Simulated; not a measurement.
**Molecular dynamics of SrLa3Cu2O8**

The input (input.yaml):

```yaml
crystal:
  lattice:
    - [5.482622, 0.0, 0.0]
    - [0.0, 2.741235, 6.688389]
    - [0.0, -2.741235, 6.688389]
  atoms:
    - { symbol: Sr, position: [0.02743754, 0.35484144, 0.3498886] }
    - { symbol: La, position: [0.50143473, 0.79549034, 0.895372] }
    - { symbol: La, position: [0.51369092, 0.10224384, 0.16143981] }
    - { symbol: La, position: [-0.0009357, 0.72067219, 0.5897028] }
    - { symbol: Cu, position: [0.49437786, 0.52051496, 0.49099677] }
    - { symbol: Cu, position: [-0.00757257, 0.01799002, -0.00489101] }
    - { symbol: O, position: [0.24025497, 0.22350897, 0.74275421] }
    - { symbol: O, position: [0.75025611, 0.77361513, 0.23003273] }
    - { symbol: O, position: [0.26526269, 0.7811943, 0.22278434] }
    - { symbol: O, position: [0.76406437, 0.33169637, 0.7714196] }
    - { symbol: O, position: [0.40188876, 0.66545505, 0.69991855] }
    - { symbol: O, position: [-0.05945847, 0.11780377, 0.24716053] }
    - { symbol: O, position: [-0.02164669, 0.77382119, 0.88437822] }
    - { symbol: O, position: [0.43832281, 0.39761224, 0.25746703] }
basis:
  ecutwfc: 420.0
kpoints:
  mp_grid: { grid: [2, 2, 2] }
hamiltonian:
  xc: pbe
scf:
  occupations: { method: fermi_dirac, width: 0.05 }
  lower_state_search: "off"
md:
  timestep: 1.5
  n_steps: 160
  ensemble: nve
  temperature: 1950.0
  initial_velocities: maxwell_boltzmann
  seed: 268079
```

Command:

```bash
$ dft run input.yaml --threads 1 --pin off --max-ram 3072MiB --backend cpu --events-out ev --progress --plain --runs-dir out
```

It goes on from the last frame of an earlier run, with new velocities.

Output, in part (step lines):

```
md step     0: t =     0.00 fs  T =  1950.0 K  F+E_penalty+E_count = -40095.30014101 eV  E_kin = 3.276741 eV  conserved = -40092.02340004 eV  (13 SCF iters)
md step     1: t =     1.50 fs  T =  1902.1 K  F+E_penalty+E_count = -40095.21962813 eV  E_kin = 3.196307 eV  conserved = -40092.02332064 eV  (11 SCF iters)
md step     2: t =     3.00 fs  T =  1855.4 K  F+E_penalty+E_count = -40095.14099520 eV  E_kin = 3.117729 eV  conserved = -40092.02326650 eV  (11 SCF iters)
md step     3: t =     4.50 fs  T =  1810.1 K  F+E_penalty+E_count = -40095.06488527 eV  E_kin = 3.041658 eV  conserved = -40092.02322689 eV  (12 SCF iters)
md step     4: t =     6.00 fs  T =  1766.6 K  F+E_penalty+E_count = -40094.99173481 eV  E_kin = 2.968539 eV  conserved = -40092.02319609 eV  (12 SCF iters)
md step     5: t =     7.50 fs  T =  1725.0 K  F+E_penalty+E_count = -40094.92186165 eV  E_kin = 2.898689 eV  conserved = -40092.02317314 eV  (5 SCF iters)
md step     6: t =     9.00 fs  T =  1685.5 K  F+E_penalty+E_count = -40094.85549406 eV  E_kin = 2.832335 eV  conserved = -40092.02315941 eV  (5 SCF iters)
md step     7: t =    10.50 fs  T =  1648.2 K  F+E_penalty+E_count = -40094.79276690 eV  E_kin = 2.769612 eV  conserved = -40092.02315507 eV  (4 SCF iters)
[... lines left out ...]
md step   159: t =   238.50 fs  T =  1731.7 K  F+E_penalty+E_count = -40094.93402101 eV  E_kin = 2.909918 eV  conserved = -40092.02410349 eV  (5 SCF iters)
md step   160: t =   240.00 fs  T =  1772.4 K  F+E_penalty+E_count = -40095.00270164 eV  E_kin = 2.978385 eV  conserved = -40092.02431677 eV  (12 SCF iters)
```

The steps, from the saved trajectory:

| time (fs) | T (K) | potential energy less start (eV) | conserved less start (meV/atom) |
| --- | --- | --- | --- |
| 0.0 | 1950 | 0.000 | 0.00 |
| 7.5 | 1725 | 0.378 | 0.02 |
| 15.0 | 1549 | 0.674 | 0.02 |
| 22.5 | 1429 | 0.876 | 0.03 |
| 30.0 | 1394 | 0.934 | 0.04 |
| 37.5 | 1471 | 0.805 | 0.02 |
| 45.0 | 1587 | 0.610 | -0.02 |
| 52.5 | 1655 | 0.495 | -0.01 |
| 60.0 | 1685 | 0.444 | -0.02 |
| 67.5 | 1704 | 0.414 | 0.04 |
| 75.0 | 1899 | 0.087 | 0.07 |
| 82.5 | 2292 | -0.576 | -0.11 |
| 90.0 | 2384 | -0.732 | -0.20 |
| 97.5 | 1970 | -0.034 | -0.02 |
| 105.0 | 1643 | 0.517 | 0.14 |
| 112.5 | 1843 | 0.179 | -0.08 |
| 120.0 | 2062 | -0.189 | -0.09 |
| 127.5 | 2115 | -0.280 | -0.13 |
| 135.0 | 1908 | 0.069 | -0.07 |
| 142.5 | 1652 | 0.503 | 0.11 |
| 150.0 | 1796 | 0.258 | -0.03 |
| 157.5 | 1994 | -0.077 | -0.15 |
| 165.0 | 1872 | 0.129 | -0.12 |
| 172.5 | 1551 | 0.670 | 0.00 |
| 180.0 | 1456 | 0.831 | 0.06 |
| 187.5 | 1718 | 0.388 | -0.19 |
| 195.0 | 1750 | 0.334 | -0.09 |
| 202.5 | 1803 | 0.247 | -0.01 |
| 210.0 | 2014 | -0.111 | -0.26 |
| 217.5 | 1775 | 0.294 | -0.06 |
| 225.0 | 1521 | 0.722 | 0.05 |
| 232.5 | 1578 | 0.625 | -0.02 |
| 240.0 | 1772 | 0.297 | -0.07 |

All steps were run. The conserved energy stayed within 0.26 meV per atom of its start (net change -0.066 meV per atom), so the integration is sound. A run of 0.24 ps of so small a system gives no equilibrium averages. Limits of this set-up: coarse k mesh, odd electron count without spin.

Mean squared displacements from the first frame to the last, about the centre of mass: Sr 0.00 Å², La 0.23 Å², Cu 0.09 Å², O 0.39 Å².

Last frame:

```xyz
14
Lattice="5.4826 0.0000 0.0000 0.0000 2.7412 6.6884 0.0000 -2.7412 6.6884" Properties=species:S:1:pos:R:3
Sr 0.177 -0.013 4.756
La 2.705 0.209 11.514
La 2.746 -0.145 1.906
La 0.095 -0.212 8.546
Cu 2.549 0.159 6.965
Cu -0.062 0.202 -0.199
O 1.586 -1.570 7.078
O 4.110 1.565 6.939
O 1.164 1.231 6.517
O 3.997 -1.189 6.525
O 2.576 -0.372 9.104
O 0.244 0.040 2.340
O -0.302 0.309 10.757
O 2.561 -0.086 4.055
```

The run took 9.2 min on 1 thread of Intel(R) Xeon(R) 6975P-C (Granite Rapids), on a shared host, peak memory 0.77 GiB.
